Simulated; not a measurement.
# ZnS: further runs on a relaxed guess

This session takes a relaxed cell of ZnS and sets out to compute bands, density of states and charges, tighten the relaxation, compute its phonons and get the carriers' masses.

Program: an electronic-structure code. Level of theory: DFT PBE, scalar-relativistic, plane waves, PAW. These are calculated values, not measurements.

3 further runs of the same task are left out: 2 that didn't finish, 1 set aside as unsound or not needed.

## (1) The starting structure

The structure is hexagonal, space group P6_422 (No. 181). Conventional cell: a = 3.803 Å, b = 3.803 Å, c = 8.733 Å, α = 90.00°, β = 90.00°, γ = 120.00°. Zn (site symmetry 222) is surrounded by 4 S at 2.39 Å. S (site symmetry 222) is surrounded by 4 Zn at 2.39 Å.

Coordinates:

```cif
data_structure
_symmetry_space_group_name_H-M 'P6_422'
_symmetry_Int_Tables_number 181
_cell_length_a 3.8035
_cell_length_b 3.8035
_cell_length_c 8.7334
_cell_angle_alpha 90.000
_cell_angle_beta 90.000
_cell_angle_gamma 120.000
_cell_volume 109.42
loop_
_atom_site_label
_atom_site_type_symbol
_atom_site_symmetry_multiplicity
_atom_site_Wyckoff_symbol
_atom_site_fract_x
_atom_site_fract_y
_atom_site_fract_z
_atom_site_occupancy
Zn1 Zn 3 c 0.00000 0.50000 0.33333 1
S1 S 3 d 0.50000 0.50000 0.16667 1
```

The cell was relaxed beforehand at this level, from a generated guess; it is a trial structure. At a tolerance of 0.02 Å it has space group P6_422 (No. 181); it has 18.24 Å³/atom, an uncorrected energy of -0.63 eV/atom over the elements.

## (2) Bands, states and charges

input.yaml

```yaml
crystal:
  lattice:
    - [3.8034996183, 0.0, 0.0]
    - [-1.9017498091, 3.2939272927, 0.0]
    - [0.0, 0.0, 8.7334274857]
  atoms:
    - { symbol: Zn, position: [0.0, 0.5, 0.3333333333] }
    - { symbol: Zn, position: [0.5, 0.0, 0.0] }
    - { symbol: Zn, position: [0.5, 0.5, 0.6666666667] }
    - { symbol: S, position: [0.5, 0.5, 0.1666666667] }
    - { symbol: S, position: [0.0, 0.5, 0.8333333333] }
    - { symbol: S, position: [0.5, 0.0, 0.5] }
basis:
  ecutwfc: 420
kpoints:
  mp_grid: { grid: [12, 12, 4] }
  band_path:
    path:
      - [[0.0, 0.0, 0.0], [0.5, 0.0, 0.0], [0.33333333, 0.33333333, 0.0], [0.0, 0.0, 0.0], [0.0, 0.0, 0.5], [0.5, 0.0, 0.5], [0.33333333, 0.33333333, 0.5], [0.0, 0.0, 0.5]]
      - [[0.5, 0.0, 0.5], [0.5, 0.0, 0.0]]
      - [[0.33333333, 0.33333333, 0.5], [0.33333333, 0.33333333, 0.0]]
    npoints: 14
hamiltonian:
  xc: pbe
scf:
  occupations: { method: gaussian, width: 0.02 }
  n_extra_bands: 15
output:
  forces: true
  stress: true
  eigenvalues: true
  populations: true
  dos: { projected: true, de: 0.02, nscf_kmesh: { grid: [18, 18, 6] } }
  bader: true
  write_density: true
  write_potential: true
  elf: true
  volumetric_format: npy
```

The run is started by

```console
> dft run input.yaml --threads 1 --pin off --max-ram 2560MiB --backend cpu --events-out ev --progress --plain --runs-dir out
```

Standard output:

```text
Warning: RAYON_NUM_THREADS=1 ignored (pool sized by the plan → 1); use --threads N
scf.n_extra_bands = 15 over 27 filled bands (N_el = 54.0): the run solves 42 bands
Engine: dft, aarch64-unknown-linux-gnu
Pseudopotentials: kind: paw
Pseudopotential: Zn, paw, valence charge 12, recommended cutoff 420 eV (normal), Zn.paw
Pseudopotential: S, paw, valence charge 6, recommended cutoff 420 eV (normal), S.paw
Functional definition: PBE
  parameter kappa = 0.804
  parameter beta = 0.06672455060314922
  exchange = pbe_x(kappa = kappa, mu = beta*pi^2/3)
  correlation = pbe_c(beta = beta)
Crystal: 6 atoms, lattice volume = 109.416 Å³
Basis set: ecut = 420 eV, 2165 PW (Γ), exchange–correlation on 54×54×120 points (8 copies of the dense FFT grid, shifted against one another)
Bands: 42, of which v1, the nominal top of the filled ones, is band 27 counted from 1 (26 counted from 0)
Symmetry: 12 space group operations
Space group: P6422 (ITA 181), of the structure as read, at distance tolerance 4.8e-5 Å
k-points: 57 of 576 (time reversal used)
Non-local potential: Zn, projectors of the file, l = 0: 2, l = 1: 2, l = 2: 3, l = 3: 1
Non-local potential: S, projectors of the file, l = 0: 2, l = 1: 2, l = 2: 2
PAW form: soft (Blöchl's): semilocal exchange-correlation on the pseudo side does not see the compensation charge
PAW one-centre angular grid: Zn, 590 points (default); XC on 64 Gauss nodes
PAW one-centre angular grid: S, 110 points (default); XC on 64 Gauss nodes
Initial density: superposition of atomic densities (neutral atoms: chi_scale 0, normalization atom), corrected by the library's trained network
Initial wavefunctions: pseudopotential atomic-orbital guess
Functional: x = pbe(κ = 0.804, μ = 0.2195149727645171), c = pbe(β = 0.06672455060314922)
SCF iter   1: F=—  HF=-12667.073964 eV  |F-HF|=—  |Δ(HF+E_count)|=         —  Δρ=1.33e-3  dr2=1.47e-3  ethr=1.77e-3  ⟨swp⟩=6.5  Hψ=11030  notcnv=0  defer=169
preconditioner: auto → Resta (q_TF=auto, 2.425 Å⁻¹)  ε∞=5.0  [insulator: Δε(μ)=1.415 eV  Ē_g=13.123 eV  σ=0.020 eV  W_gap=1.00  n_scr=36 (ndim 8)  ℏωp=26.1 eV  f_vac=0.000  D(μ)=0.00/eV (n_scr^D=0)  ε∞_Penn≈5.0]
SCF iter   2: F=—  HF=-12667.075120 eV  |F-HF|=—  |Δ(HF+E_count)|=   1.16e-3  Δρ=8.90e-4  dr2=7.78e-4  ethr=2.72e-6  ⟨swp⟩=2.0  Hψ=4343  notcnv=0  defer=370
SCF iter   3: F=—  HF=-12667.075353 eV  |F-HF|=—  |Δ(HF+E_count)|=   2.33e-4  Δρ=5.29e-4  dr2=2.58e-4  ethr=1.44e-6  ⟨swp⟩=2.0  Hψ=3516  notcnv=0  defer=370
SCF iter   4: F=—  HF=-12667.075242 eV  |F-HF|=—  |Δ(HF+E_count)|=   1.11e-4  Δρ=2.25e-4  dr2=4.08e-5  ethr=4.77e-7  ⟨swp⟩=2.0  Hψ=3279  notcnv=0  defer=370
SCF iter   5: F=—  HF=-12667.075379 eV  |F-HF|=—  |Δ(HF+E_count)|=   1.37e-4  Δρ=7.83e-5  dr2=6.29e-6  ethr=7.56e-8  ⟨swp⟩=2.0  Hψ=3427  notcnv=0  defer=370
SCF iter   6: F=—  HF=-12667.075381 eV  |F-HF|=—  |Δ(HF+E_count)|=   2.46e-6  Δρ=1.92e-5  dr2=3.88e-7  ethr=1.16e-8  ⟨swp⟩=2.4  Hψ=3454  notcnv=0  defer=370
SCF iter   7: F=-12667.075381 eV  HF=-12667.075381 eV  |F-HF|=4.66e-9  |Δ(HF+E_count)|=   3.86e-7  Δρ=7.03e-6  dr2=3.85e-8  ethr=1.85e-10  ⟨swp⟩=13.9  Hψ=16646  notcnv=0
SCF 1 converged in 7 iterations: F = -12667.075381 eV  dr2 = 3.85e-8
NSCF: frozen V_eff on 129 k-points
NSCF: frozen V_eff on 148 k-points
SCF converged after 7 iterations
Free energy (F): -12667.075381 eV
Harris-Foulkes:  -12667.075381 eV  (|F-HF|=4.66e-9)
Internal energy: -12667.075381 eV  (E = F + TS)
E sigma→0 (E₀):  -12667.075381 eV
Fermi energy:    7.647577 eV
--- Per-component energies (eV) ---
  E_band       = 66.319486
  E_kinetic    = 712.866150
  E_local      = -5783.583016  (includes V_loc(G=0)·N_el)
  E_nonlocal   = 1930.779518
  E_hartree    = 2417.300952
  E_xc         = -701.668688
  E_vxc        = -416.728882  (∫ρ·V_xc dr)
  E_paw        = -7288.113778  (= ΣΔE_a)
  E_vpaw       = -1211.612977  (= ΣTr[D̂ρ^β])
  E_aug_tail   = -0.001131  (compensation charges beyond the density's cutoff)
  E_ewald      = -3954.655389
  E_smearing   = -0.000000  (= −TS)
  E_closure    = -0.000000  (closes the sum)
  Σ components = -12667.075381   (vs F -12667.075381, Δ=0.00e0)
--- Forces (eV/Å), atoms counted from 1 ---
  atom   1  Zn     0.00000000     0.00000000     0.00000000
  atom   2  Zn     0.00000000     0.00000000     0.00000000
  atom   3  Zn    -0.00000000    -0.00000000    -0.00000000
  atom   4  S     -0.00000000     0.00000000    -0.00000000
  atom   5  S      0.00000000    -0.00000000     0.00000000
  atom   6  S     -0.00000000     0.00000000    -0.00000000
  max |Σ_I F_I| component: 7.40e-17 eV/Å
--- Stress (GPa, compression-positive) ---
        0.000234       0.000000      -0.000000
       -0.000000       0.000234       0.000000
       -0.000000       0.000000      -0.000434
  P = ⅓ Tr σ = 0.0000 GPa (0.000 kbar)
--- Band table (eV; the first three rows and the last of 57) ---
  k-point 0: bands = ["-6.5484", "-5.5185", "-5.5185", "0.3116", "0.3116", "0.3246", "0.3246", "0.5401", "0.6714", "0.7100", "0.7100", "0.7269", "0.7269", "0.7313", "0.7341", "0.7847", "0.8263", "0.8263", "2.7935", "2.7935", "4.8045", "6.2788", "6.2788", "6.3378", "6.3378", "6.4810", "6.8055", "8.3561", "10.6384", "10.6384", "13.0667", "13.0667", "13.8514", "13.8514", "14.8137", "15.2537", "15.6168", "15.6168", "15.7009", "15.7009", "15.7876", "16.4298"]
  k-point 1: bands = ["-6.4714", "-5.9113", "-5.1797", "0.1285", "0.2480", "0.4395", "0.4500", "0.5330", "0.6612", "0.7019", "0.7025", "0.7028", "0.7141", "0.7338", "0.7818", "0.7839", "0.8044", "0.8494", "2.1349", "3.7670", "4.9332", "5.7907", "6.0885", "6.2686", "6.3259", "6.4544", "6.7685", "8.9883", "10.4432", "10.6312", "12.6517", "13.5351", "13.7701", "14.5790", "14.6472", "14.9087", "15.0287", "15.0800", "15.7989", "15.8429", "15.9766", "16.4026"]
  k-point 2: bands = ["-6.2493", "-6.2493", "-5.0404", "0.0354", "0.2213", "0.5106", "0.5106", "0.5685", "0.5685", "0.6946", "0.6946", "0.7154", "0.7197", "0.7197", "0.7862", "0.7862", "0.8112", "0.8693", "1.8975", "4.9185", "4.9185", "5.2881", "5.2881", "6.2668", "6.3911", "6.3911", "6.9390", "9.8666", "9.8666", "10.6071", "12.5170", "13.5646", "14.1128", "14.6699", "14.6699", "14.9222", "14.9222", "15.2821", "15.2821", "15.6230", "15.6230", "16.4555"]
  k-point 56: bands = ["-5.2325", "-5.0485", "-5.0485", "0.0158", "0.5096", "0.5096", "0.5526", "0.5815", "0.5815", "0.6248", "0.7081", "0.7081", "0.8211", "0.8211", "0.8817", "0.9774", "1.0496", "1.0496", "1.8883", "2.7209", "2.7209", "3.7393", "3.7393", "4.1379", "4.1379", "5.1491", "6.1851", "10.7194", "10.9836", "10.9836", "12.3353", "12.7034", "12.7034", "13.5381", "15.1824", "15.2391", "15.2391", "16.6598", "16.6598", "18.2109", "18.2109", "19.5325"]
--- Löwdin populations: 6 sites ---
  site symbol       q [e]
     0     Zn     10.7511
     1     Zn     10.7511
     2     Zn     10.7511
     3      S      7.0500
     4      S      7.0500
     5      S      7.0500
  spilling = 0.011052 (of n_electrons = 54.000000)
--- Bader charges: 6 sites ---
  site symbol  charge [e]  shift [e]
     0     Zn      0.8946     0.0013
     1     Zn      0.8946     0.0013
     2     Zn      0.8946     0.0013
     3      S     -0.8946     0.0013
     4      S     -0.8946     0.0013
     5      S     -0.8946     0.0013
  estimated error of the sums over rays = 4.8e-4 e
```

It took 2.5 min on 1 thread of Arm Neoverse V2, shared host; peak memory 0.62 GiB.

Site by site:

```
atom  Löwdin electrons  Bader charge (e)  Bader volume (Å³)
 Zn1             10.75             +0.89               13.1
 Zn2             10.75             +0.89               13.2
 Zn3             10.75             +0.89               13.1
  S4              7.05             -0.89               23.3
  S5              7.05             -0.89               23.3
  S6              7.05             -0.89               23.3
```

The Löwdin counts miss 0.60 of the 54 electrons, which the atomic orbitals do not span, so they are no charges.

bands.tsv at the labelled points (eV, zero at the valence-band top; the bands nearest the gap):

```
point  band 24  band 25  band 26  band 27  band 28  band 29  band 30  band 31
    Γ    -0.60    -0.60    -0.46    -0.13     1.42     3.70     3.70     6.13
    M    -1.76    -1.62    -1.23    -1.19     2.52     3.17     3.54     4.13
    K    -2.72    -1.95    -1.28    -1.28     2.53     3.93     3.93     6.19
    Γ    -0.60    -0.60    -0.46    -0.13     1.42     3.70     3.70     6.13
    A    -0.67    -0.55    -0.55     0.00     2.93     2.93     3.67     5.58
    L    -1.63    -1.53    -1.45    -1.10     2.38     3.31     3.88     3.99
    H    -2.80    -2.80    -1.79    -0.75     3.78     4.04     4.04     5.40
    A    -0.67    -0.55    -0.55     0.00     2.93     2.93     3.67     5.58
    L    -1.63    -1.53    -1.45    -1.10     2.38     3.31     3.88     3.99
    M    -1.76    -1.62    -1.23    -1.19     2.52     3.17     3.54     4.13
    H    -2.80    -2.80    -1.79    -0.75     3.78     4.04     4.04     5.40
    K    -2.72    -1.95    -1.28    -1.28     2.53     3.93     3.93     6.19
```

Highest filled and lowest empty level along the path:

```
distance (1/Å)  highest filled (eV)  lowest empty (eV)
          0.00                -0.13               1.42
          0.27                -0.13               2.54
          0.55                -0.51               3.16
          0.82                -1.05               2.65
          1.03                -1.26               2.54
          1.19                -1.30               2.61
          1.35                -1.17               2.60
          1.50                -1.28               2.53
          1.82                -0.71               3.03
          2.13                -0.28               3.61
          2.45                -0.11               1.93
          2.66                -0.21               1.49
          2.76                -0.22               1.92
          2.86                -0.06               2.44
          2.97                 0.00               2.93
          3.24                -0.48               3.16
          3.51                -1.04               2.75
          3.78                -1.09               2.41
          4.00                -0.98               2.45
          4.16                -0.72               2.95
          4.31                -0.71               3.67
          4.47                -0.75               3.78
          4.78                -0.69               3.42
          5.10                -0.86               3.26
          5.41                -0.21               3.08
          5.60                -1.10               2.39
          5.70                -1.16               2.55
          5.80                -1.21               2.80
          5.91                -1.20               2.54
          5.98                -0.75               3.75
          6.08                -0.77               3.15
          6.19                -0.93               2.70
          6.29                -1.28               2.53
```

States per cell in windows of 1 eV, from dos.tsv and pdos.tsv (zero at the valence-band top):

| from | to | total | Zn 4s | Zn 3d | S 3p |
| --- | --- | --- | --- | --- | --- |
| -6 | -5 | 4.11 | 0.24 | 3.25 | 0.50 |
| -5 | -4 | 3.00 | 0.57 | 0.62 | 1.65 |
| -4 | -3 | 2.73 | 0.37 | 0.29 | 1.88 |
| -3 | -2 | 3.45 | 0.17 | 0.25 | 2.82 |
| -2 | -1 | 5.25 | 0.09 | 0.33 | 4.60 |
| -1 | 0 | 2.62 | 0.03 | 0.16 | 2.33 |
| 0 | 1 | 0.00 | 0.00 | 0.00 | 0.00 |
| 1 | 2 | 0.01 | 0.01 | 0.00 | 0.00 |
| 2 | 3 | 0.93 | 0.46 | 0.00 | 0.20 |
| 3 | 4 | 3.49 | 1.45 | 0.02 | 0.82 |
| 4 | 5 | 3.16 | 0.74 | 0.01 | 0.52 |
| 5 | 6 | 2.51 | 0.24 | 0.01 | 0.20 |
| 6 | 7 | 3.82 | 0.20 | 0.01 | 0.18 |

A further 33 or so states lie below the table's range.

Density in a lattice plane of the grid's cell (edges 3.80 and 8.73 Å, at 0.500 of the third edge), which holds Zn and S.

Ten even steps from '0' (0.05 e/Å³) to '9' (34.91 e/Å³):
```
0000000000
0000000000
0000000000
0000000000
0000000000
0000151000
0000292000
0000000000
0000000000
0000000000
0000000000
0000000000
9200000002
5100000001
0000000000
0000000000
0000000000
0000000000
0000000000
0000000000
```
Columns run along the first of these edges and rows up along the second, over one cell in 10 and 20 even steps from the bottom left corner. Atoms in the plane (fractional): Zn at (0.00, 0.33), Zn at (0.50, 0.67), S at (0.50, 0.17), S at (0.00, 0.83).

ELF in the same plane.

Values, 12 rows by 6 columns:
```
0.81 0.76 0.25 0.03 0.25 0.76
0.01 0.77 0.57 0.11 0.57 0.77
0.83 0.85 0.22 0.13 0.22 0.85
0.33 0.22 0.09 0.00 0.09 0.22
0.03 0.10 0.17 0.12 0.17 0.10
0.12 0.15 0.15 0.12 0.15 0.15
0.13 0.17 0.10 0.03 0.10 0.17
0.00 0.09 0.22 0.33 0.22 0.09
0.13 0.22 0.85 0.83 0.85 0.22
0.11 0.57 0.77 0.01 0.77 0.57
0.03 0.25 0.76 0.81 0.76 0.25
0.32 0.14 0.14 0.32 0.14 0.14
```
Columns run along the first of these edges and rows up along the second, over one cell in 6 and 12 even steps from the bottom left corner. Atoms in the plane (fractional): Zn at (0.00, 0.33), Zn at (0.50, 0.67), S at (0.50, 0.17), S at (0.00, 0.83).

Both are smooth fields of the valence electrons: close to the nuclei they are not physical.

Outside the cores ELF peaks at 0.90 on the S–Zn line, 0.8 Å from S.

## (3) Tight relaxation for the response runs, on the response runs' mesh and smearing

input.yaml

```yaml
crystal:
  lattice:
    - [3.8034996183, 0.0, 0.0]
    - [-1.9017498091, 3.2939272927, 0.0]
    - [0.0, 0.0, 8.7334274857]
  atoms:
    - { symbol: Zn, position: [0.0, 0.5, 0.3333333333] }
    - { symbol: Zn, position: [0.5, 0.0, 0.0] }
    - { symbol: Zn, position: [0.5, 0.5, 0.6666666667] }
    - { symbol: S, position: [0.5, 0.5, 0.1666666667] }
    - { symbol: S, position: [0.0, 0.5, 0.8333333333] }
    - { symbol: S, position: [0.5, 0.0, 0.5] }
basis:
  ecutwfc: 420
kpoints:
  mp_grid: { grid: [12, 12, 4] }
hamiltonian:
  xc: pbe
scf:
  occupations: { method: fixed }
output:
  forces: true
  stress: true
  eigenvalues: true
relax:
  adjacent_minimum: "off"
  f_tol: 0.001
  max_steps: 60
  cell: { stress_tol: 0.01 }
```

The run is started by

```console
> dft run input.yaml --threads 1 --pin off --max-ram 2560MiB --backend cpu --events-out ev --progress --plain --runs-dir out
```

Standard output, cut to the lines that bear on the results:

```text
Warning: RAYON_NUM_THREADS=1 ignored (pool sized by the plan → 1); use --threads N
[...]
[... 4 set-up lines as earlier in the session ...]
[...]
Crystal: 6 atoms, lattice volume = 109.416 Å³
Basis set: ecut = 420 eV, 2165 PW (Γ), exchange–correlation on 54×54×120 points (8 copies of the dense FFT grid, shifted against one another)
Bands: 33, of which v1, the nominal top of the filled ones, is band 27 counted from 1 (26 counted from 0)
[... 2 set-up lines as earlier in the session ...]
k-points: 57 of 576 (time reversal used)
[...]
       -0.000000       0.000000      -0.000589
  P = ⅓ Tr σ = -0.0000 GPa (-0.000 kbar)
--- Band table (eV; the first three rows and the last of 57) ---
[...]
--- Relaxed structure (1 steps of the walk, 1 accepted, 1 SCFs on fresh bases) ---
  F+E_penalty+E_count = -12667.07538147 eV   max|allowed force component| = 5.031e-17 eV/Å   (the final SCF, on the basis selected at the relaxed cell)
  cell:  # Å, volume = 109.4163 Å³
    - [3.8034996182814003, -2.886751436331901e-11, 0.0]
    - [-1.9017498091157001, 3.2939272927305416, 0.0]
    - [0.0, 0.0, 8.7334274857]
  atoms:
    - { symbol: Zn, position: [5.551115123125783e-17, 0.5000000000000001, 0.3333333333333334] }
    - { symbol: Zn, position: [0.49999999999999994, -8.077935669463161e-28, 0.0] }
    - { symbol: Zn, position: [0.5, 0.5000000000000001, 0.6666666666666667] }
    - { symbol: S, position: [0.5, 0.5000000000000001, 0.16666666666666669] }
    - { symbol: S, position: [5.551115123125783e-17, 0.5000000000000001, 0.8333333333333335] }
    - { symbol: S, position: [0.49999999999999994, -8.077935669463161e-28, 0.5000000000000001] }
```

It took 39 s on 1 thread of Arm Neoverse V2, shared host; peak memory 0.43 GiB.

Relaxation path:

| step | E - E(step 1) (eV/cell) | largest force component (eV/Å) | pressure (GPa) | volume (Å³) |
| --- | --- | --- | --- | --- |
| 1 | 0.0000 | 0.0000 | 0.00 | 109.42 |
| 2 | 0.0000 | 0.0000 | 0.00 | 109.42 |

Step 1 is the start. Step 2 repeats the geometry before it on a plane-wave basis chosen anew for that cell, so its energy need not be comparable with the rows above.

|  | before | after | change |
| --- | --- | --- | --- |
| a (Å) | 3.803 | 3.803 | 0.0 % |
| b (Å) | 3.803 | 3.803 | 0.0 % |
| c (Å) | 8.733 | 8.733 | 0.0 % |
| volume (Å³/atom) | 18.24 | 18.24 | 0.0 % |
| shortest distance (Å) | 2.395 | 2.395 | 0.0 % |
| space group (0.01 Å) | P6_422 | P6_422 | same |

Forces and stress were held to the start's 12 operations: a distortion of lower symmetry was not tested.

(Part 1 of 2 ends here.)
